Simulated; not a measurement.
**BaAlGeH: response to strain**

BaAlGeH is deformed so: zz strain of +2 %. What stress and forces result, by LAPW, PAW and all-electron datasets made for the crystal?

Program: an electronic-structure code. Level of theory: DFT PBEsol, scalar-relativistic. These are calculated values, not measurements.

### 1 The system as given

Symmetry: P3m1, No. 156, trigonal system. The conventional cell has a = 4.345 Å, b = 4.345 Å, c = 5.216 Å, α = 90.00°, β = 90.00°, γ = 120.00°. Ba (site symmetry 3m) has 3 H at 2.60 Å as nearest neighbours. Around Al (site symmetry 3m) lie 1 H at 1.73 Å. Ge (site symmetry 3m) is surrounded by 3 Al at 2.55 Å. Around H (site symmetry 3m) lie 1 Al at 1.73 Å.

Coordinates:

```
CELL_PARAMETERS angstrom
4.34484 0.00000 0.00000
-2.17242 3.76274 0.00000
0.00000 0.00000 5.21606
ATOMIC_POSITIONS crystal
Ba 0.00000 0.00000 0.00000
Al 0.66667 0.33333 0.53950
Ge 0.33333 0.66667 0.45510
H 0.66667 0.33333 0.87030
```

Atoms are numbered in the order of the input: Ba1, Al2, Ge3, H4.

### 2 After the deformation

Space group P3m1 before, P3m1 after.

### 3 Full-potential LAPW

The input, input.yaml:

```yaml
crystal:
  lattice:
    - [4.3448392139, 0.0, 0.0]
    - [-2.172419607, 3.7627411346, 0.0]
    - [0.0, 0.0, 5.3203812]
  atoms:
    - { symbol: Ba, position: [0.0, 0.0, 0.0] }
    - { symbol: Al, position: [0.6666666667, 0.3333333333, 0.5395] }
    - { symbol: Ge, position: [0.3333333333, 0.6666666667, 0.4551] }
    - { symbol: H, position: [0.6666666667, 0.3333333333, 0.8703] }
kpoints:
  mp_grid: { grid: [8, 8, 6] }
  band_path:
    path:
      - [0.0, 0.0, 0.0]
      - [0.5, 0.0, 0.0]
      - [0.3333333333, 0.3333333333, 0.0]
      - [0.0, 0.0, 0.0]
      - [0.0, 0.0, 0.5]
      - [0.5, 0.0, 0.5]
      - [0.3333333333, 0.3333333333, 0.5]
      - [0.0, 0.0, 0.5]
      - [0.5, 0.0, 0.5]
    npoints: 5
scf:
  occupations: { method: fermi_dirac, width: 0.02 }
hamiltonian:
  xc: pbesol
  pseudopotentials: { kind: all_electron, lapw: { basis_error: 0.001 } }
output:
  forces: true
  stress: true
  eigenvalues: true
```

Started as:

```sh
dft run input.yaml --threads 1 --pin off --max-ram 4096MiB --backend cpu --events-out ev --progress --plain --runs-dir out
```

What it wrote (excerpt; [...] marks lines left out):

```text
[...]
Pseudopotentials: kind: all_electron
Pseudopotential: Ba, LAPW, valence charge 28, Koelling and Harmon's equation, gaussian nucleus
Pseudopotential: Al, LAPW, valence charge 11, Koelling and Harmon's equation, gaussian nucleus
Pseudopotential: Ge, LAPW, valence charge 22, Koelling and Harmon's equation, gaussian nucleus
Pseudopotential: H, LAPW, valence charge 1, Koelling and Harmon's equation, gaussian nucleus
Functional definition: PBEsol
[...]
Crystal: 4 atoms, lattice volume = 86.980 Å³
Basis set: ecut = 285.90978161628976 eV, 921 PW (Γ), exchange–correlation at level 2
Bands: 38, of which v1, the nominal top of the filled ones, is band 31 counted from 1 (30 counted from 0)
Symmetry: 6 space group operations
Space group: P3m1 (ITA 156), of the structure as read, at distance tolerance 4.4e-5 Å
k-points: 50 of 384 (time reversal used)
[...]
SCF iter   1: F=—  HF=-284973.186423 eV  |F-HF|=—  |Δ(HF+E_count)|=         —  Δρ=3.39e-2  dr2=1.35e0  ethr=2.18e-3  ⟨swp⟩=2.0  Hψ=12619  notcnv=0
[...]
the basis was enlarged: its passes take 125.7 KiB over the memory plan, 1 of 1 planned eigensolver slots
[...]
SCF iter   9: F=-284972.664034 eV  HF=-284972.664034 eV  |F-HF|=5.24e-10  |Δ(HF+E_count)|=   2.62e-8  Δρ=3.64e-6  dr2=1.46e-8  ethr=2.67e-10  ⟨swp⟩=3.0  Hψ=5711  notcnv=0
[...]
NSCF: frozen V_eff on 41 k-points
SCF converged after 9 iterations
Free energy (F): -284972.664034 eV
[...]
E sigma→0 (E₀):  -284972.664034 eV
Fermi energy:    9.799373 eV
[...]
--- Forces (eV/Å), atoms counted from 1 ---
  atom   1  Ba    -0.00000000     0.00000000     0.00126495
  atom   2  Al     0.00000000     0.00000000     0.06072116
  atom   3  Ge     0.00000000    -0.00000000    -0.05571500
  atom   4  H      0.00000000    -0.00000000    -0.00627935
[...]
--- Stress (GPa, compression-positive) ---
       -1.491365       0.000000      -0.000000
        0.000000      -1.491365      -0.000000
       -0.000000      -0.000000      -2.843483
  P = ⅓ Tr σ = -1.9421 GPa (-19.421 kbar)
--- Band table (eV; the first three rows and the last of 50) ---
[...]
```

It took 52 s on 1 thread of Intel Xeon Platinum 8488C (Sapphire Rapids), shared host; peak memory 0.52 GiB.


### 4 PAW on the default files

The input, input.yaml:

```yaml
crystal:
  lattice:
    - [4.3448392139, 0.0, 0.0]
    - [-2.172419607, 3.7627411346, 0.0]
    - [0.0, 0.0, 5.3203812]
  atoms:
    - { symbol: Ba, position: [0.0, 0.0, 0.0] }
    - { symbol: Al, position: [0.6666666667, 0.3333333333, 0.5395] }
    - { symbol: Ge, position: [0.3333333333, 0.6666666667, 0.4551] }
    - { symbol: H, position: [0.6666666667, 0.3333333333, 0.8703] }
kpoints:
  mp_grid: { grid: [8, 8, 6] }
scf:
  occupations: { method: fermi_dirac, width: 0.02 }
hamiltonian:
  xc: pbesol
  pseudopotentials: { kind: paw }
output:
  forces: true
  stress: true
  eigenvalues: true
  efg: { contact_densities: true }
  write_density: true
  write_potential: true
  elf: true
  volumetric_format: npy
```

Started as:

```sh
dft run input.yaml --threads 1 --pin off --max-ram 4096MiB --backend cpu --events-out ev --progress --plain --runs-dir out
```

What it wrote (excerpt; [...] marks lines left out):

```text
Ba: output.efg is read without spin–orbit coupling, which moves field gradients at and beside such atoms by some per cent and up to a factor of two; PAW files take it under magnetization.noncollinear and magnetization.spin_orbit
[...]
Pseudopotentials: kind: paw
Pseudopotential: Ba, paw, valence charge 10, recommended cutoff 420 eV (normal)
Pseudopotential: Al, paw, valence charge 3, recommended cutoff 420 eV (normal)
Pseudopotential: Ge, paw, valence charge 14, recommended cutoff 420 eV (normal)
Pseudopotential: H, paw, valence charge 1, recommended cutoff 420 eV (normal)
[... 1 set-up line as earlier in the session ...]
[...]
Crystal: 4 atoms, lattice volume = 86.980 Å³
Basis set: ecut = 420 eV, 1751 PW (Γ), exchange–correlation on 60×60×72 points (8 copies of the dense FFT grid, shifted against one another)
[...]
  P = ⅓ Tr σ = -1.9391 GPa (-19.391 kbar)
--- PAW observables at the nuclei: V_zz in 10²¹ V/m², potentials from the cell's mean, atoms counted from 1 ---
  atom   1  Ba V_zz =    +3.360273   η = 0.0000   by run symmetry: allowed
            electrostatic potential = -9622.194189 V   contact ρ = 2062639.518087 e/Å³
  atom   2  Al V_zz =    +1.030102   η = 0.0000   by run symmetry: allowed
            electrostatic potential = -1229.603211 V   contact ρ = 10043.795940 e/Å³
  atom   3  Ge V_zz =    -2.734826   η = 0.0000   by run symmetry: allowed
            electrostatic potential = -4322.287010 V   contact ρ = 209846.218224 e/Å³
  atom   4  H  V_zz =    +0.428093   η = 0.0000   by run symmetry: allowed
            electrostatic potential = -43.648749 V   contact ρ = 2.759752 e/Å³
--- Band table (eV; the first three rows and the last of 50) ---
  k-point 0: bands = ["-19.9239", "-15.9371", "-15.9371", "-15.8985", "-15.8985", "-15.8961", "-5.2914", "-4.9295", "-4.9295", "-1.8354", "3.1322", "6.5286", "7.0295", "7.0295", "8.5270", "10.6068", "10.6068", "11.6188"]
[...]
```

Run time: 11 s. Hardware: 1 thread of Intel Xeon Platinum 8488C (Sapphire Rapids), shared host; peak memory 0.5 GiB.

In short: pressure -1.94 GPa; gap on the k mesh 0.80 eV; largest force 0.058 eV/Å; Vzz Ba1 3.36 (η = 0.00), Al2 1.03 (η = 0.00), Ge3 -2.73 (η = 0.00), H4 0.43 (η = 0.00) (10²¹ V/m²).

Density in a lattice plane of the grid's cell (edges 4.34 and 5.32 Å, at 0.333 of the third edge), which holds Al and H.

Values in e/Å³, 12 rows by 10 columns:
```
0.12 0.20 0.21 0.14 0.10 0.20 0.65 0.86 0.30 0.12
0.08 0.10 0.11 0.09 0.10 0.24 0.82 1.11 0.37 0.12
0.08 0.08 0.08 0.08 0.10 0.20 0.41 0.46 0.26 0.12
0.11 0.10 0.10 0.11 0.13 0.18 0.21 0.21 0.19 0.15
0.17 0.15 0.15 0.16 0.19 0.17 0.08 0.07 0.13 0.20
0.21 0.20 0.20 0.20 0.23 0.20 0.08 0.07 0.15 0.23
0.19 0.19 0.19 0.19 0.20 0.20 0.14 0.13 0.18 0.20
0.13 0.14 0.15 0.14 0.13 0.13 0.13 0.13 0.13 0.13
0.09 0.11 0.11 0.10 0.08 0.07 0.07 0.07 0.07 0.07
0.08 0.12 0.13 0.09 0.06 0.05 0.05 0.05 0.05 0.05
0.12 0.21 0.22 0.14 0.07 0.06 0.07 0.07 0.06 0.06
0.15 0.27 0.29 0.18 0.09 0.11 0.18 0.20 0.13 0.09
```
Columns run along the first of these edges and rows up along the second, over one cell in 10 and 12 even steps from the bottom left corner. Atoms in the plane (fractional): Al at (0.67, 0.54), H at (0.67, 0.87).

ELF in the same plane.

Values, 12 rows by 10 columns:
```
0.15 0.40 0.45 0.21 0.10 0.75 1.00 1.00 0.90 0.21
0.07 0.13 0.15 0.08 0.14 0.84 0.99 1.00 0.93 0.31
0.14 0.12 0.12 0.13 0.22 0.62 0.93 0.96 0.76 0.31
0.41 0.38 0.38 0.41 0.42 0.40 0.44 0.48 0.40 0.41
0.64 0.54 0.52 0.61 0.67 0.35 0.05 0.09 0.15 0.64
0.68 0.54 0.51 0.63 0.75 0.51 0.06 0.14 0.25 0.75
0.64 0.52 0.49 0.59 0.70 0.66 0.25 0.17 0.54 0.72
0.51 0.47 0.46 0.50 0.54 0.55 0.48 0.46 0.53 0.55
0.23 0.22 0.22 0.23 0.25 0.28 0.28 0.28 0.27 0.26
0.09 0.14 0.15 0.10 0.07 0.09 0.11 0.11 0.09 0.07
0.17 0.38 0.41 0.23 0.07 0.08 0.26 0.30 0.13 0.06
0.24 0.54 0.58 0.34 0.09 0.31 0.91 0.94 0.56 0.10
```
Columns run along the first of these edges and rows up along the second, over one cell in 10 and 12 even steps from the bottom left corner. Atoms in the plane (fractional): Al at (0.67, 0.54), H at (0.67, 0.87).

Both are smooth fields of the valence electrons: close to the nuclei they are not physical.

Outside the cores ELF peaks at 1.00 at H; 0.88 on the Al–Ge line, 1.0 Å from Al; 0.78 beside Ge, off the lines to its neighbours, 1.4 Å from Ge.

### 5 Datasets made for this crystal

Edit input.yaml of step 4 so:

```diff
@@ -16,3 +16,3 @@
   xc: pbesol
-  pseudopotentials: { kind: paw }
+  pseudopotentials: { kind: all_electron, datasets: crystal }
 output:
@@ -22,5 +22 @@
   efg: { contact_densities: true }
-  write_density: true
-  write_potential: true
-  elf: true
-  volumetric_format: npy
```

Started as:

```sh
dft run input.yaml --threads 1 --pin off --max-ram 4096MiB --backend cpu --events-out ev --progress --plain --runs-dir out
```

What it wrote (excerpt; [...] marks lines left out):

```text
[...]
Ba: output.efg is read without spin–orbit coupling, which moves field gradients at and beside such atoms by some per cent and up to a factor of two; PAW files take it under magnetization.noncollinear and magnetization.spin_orbit
[...]
[... 1 set-up line as earlier in the session ...]
Pseudopotential: Ba, paw, valence charge 10, recommended cutoff 260 eV (normal), Koelling and Harmon's equation, gaussian nucleus
Pseudopotential: Al, paw, valence charge 11, recommended cutoff 260 eV (normal), Koelling and Harmon's equation, gaussian nucleus
Pseudopotential: Ge, paw, valence charge 14, recommended cutoff 260 eV (normal), Koelling and Harmon's equation, gaussian nucleus
Pseudopotential: H, paw, valence charge 1, recommended cutoff 260 eV (normal), Koelling and Harmon's equation, gaussian nucleus
[... 1 set-up line as earlier in the session ...]
[...]
Crystal: 4 atoms, lattice volume = 86.980 Å³
[...]
  It holds what live shells' own plane waves past their cutoff add
--- PAW observables at the nuclei: V_zz in 10²¹ V/m², potentials from the cell's mean, atoms counted from 1 ---
  atom   1  Ba V_zz =    +3.395964   η = 0.0000   by run symmetry: allowed
            electrostatic potential = -9619.878949 V   contact ρ = 2062256.983393 e/Å³
  atom   2  Al V_zz =    +1.063172   η = 0.0000   by run symmetry: allowed
            electrostatic potential = -1228.213186 V   contact ρ = 10049.867475 e/Å³
  atom   3  Ge V_zz =    -2.747063   η = 0.0000   by run symmetry: allowed
            electrostatic potential = -4320.649740 V   contact ρ = 209914.305070 e/Å³
  atom   4  H  V_zz =    +0.415366   η = 0.0000   by run symmetry: allowed
            electrostatic potential = -43.666634 V   contact ρ = 2.763848 e/Å³
--- Band table (eV; the first three rows and the last of 50) ---
  k-point 0: bands = ["-17.8667", "-13.8759", "-13.8759", "-13.8395", "-13.8395", "-13.8380", "-3.2343", "-2.8727", "-2.8727", "0.2203", "5.1894", "8.5856", "9.0868", "9.0868", "10.5851", "12.6666"]
[...]
```

It took 19 s on 1 thread of Intel Xeon Platinum 8488C (Sapphire Rapids), shared host; peak memory 0.94 GiB.

Result: pressure -1.95 GPa; gap on the k mesh 0.80 eV; largest force 0.061 eV/Å; Vzz Ba1 3.40 (η = 0.00), Al2 1.06 (η = 0.00), Ge3 -2.75 (η = 0.00), H4 0.42 (η = 0.00) (10²¹ V/m²).

### 6 Stress and forces compared

Stress (GPa, compression positive):

| method | xx | yy | zz | yz | xz | xy |
| --- | --- | --- | --- | --- | --- | --- |
| LAPW | -1.49 | -1.49 | -2.84 | 0.00 | 0.00 | 0.00 |
| PAW | -1.49 | -1.49 | -2.84 | 0.00 | 0.00 | 0.00 |
| crystal datasets | -1.49 | -1.49 | -2.85 | 0.00 | 0.00 | 0.00 |

Forces (eV/Å):

| atom | LAPW x | LAPW y | LAPW z | PAW x | PAW y | PAW z | crystal datasets x | crystal datasets y | crystal datasets z |
| --- | --- | --- | --- | --- | --- | --- | --- | --- | --- |
| Ba1 | 0.000 | 0.000 | 0.001 | 0.000 | 0.000 | 0.001 | 0.000 | 0.000 | 0.001 |
| Al2 | 0.000 | 0.000 | 0.061 | 0.000 | 0.000 | 0.058 | 0.000 | 0.000 | 0.061 |
| Ge3 | 0.000 | 0.000 | -0.056 | 0.000 | 0.000 | -0.055 | 0.000 | 0.000 | -0.056 |
| H4 | 0.000 | 0.000 | -0.006 | 0.000 | 0.000 | -0.003 | 0.000 | 0.000 | -0.006 |

| method | pressure (GPa) | gap on the k mesh (eV) | largest force (eV/Å) | Vzz Ba1 (10²¹ V/m²) | Vzz Al2 (10²¹ V/m²) | Vzz Ge3 (10²¹ V/m²) | SCF cycles, all passes |
| --- | --- | --- | --- | --- | --- | --- | --- |
| LAPW | -1.94 | 0.80 | 0.061 | – | – | – | 9 |
| PAW | -1.94 | 0.80 | 0.058 | 3.36 | 1.03 | -2.73 | 7 |
| crystal datasets | -1.95 | 0.80 | 0.061 | 3.40 | 1.06 | -2.75 | 9 |

### 7 What came out

| quantity | value |
| --- | --- |
| pressure | LAPW -1.94, PAW -1.94, crystal datasets -1.95 GPa |
| largest shear or deviatoric stress (LAPW) | 0.90 GPa |

The largest part of the stress beyond the pressure is 0.90 GPa in size, in the zz component; the atoms are carried along and not relaxed. No run of the undeformed cell stands beside it, so the pressure holds what the given cell had before the change. PAW: stress within 0.01 GPa of LAPW, forces within 3 meV/Å. Crystal datasets: stress within 0.01 GPa of LAPW, forces within 1 meV/Å. Spin-orbit coupling is left out, though the cell holds Ba; in elements this heavy it can shift bands and gaps by tenths of an eV.

These are semilocal Kohn-Sham gaps, which aren't the measured quantity. Such gaps usually fall short of the measured ones.
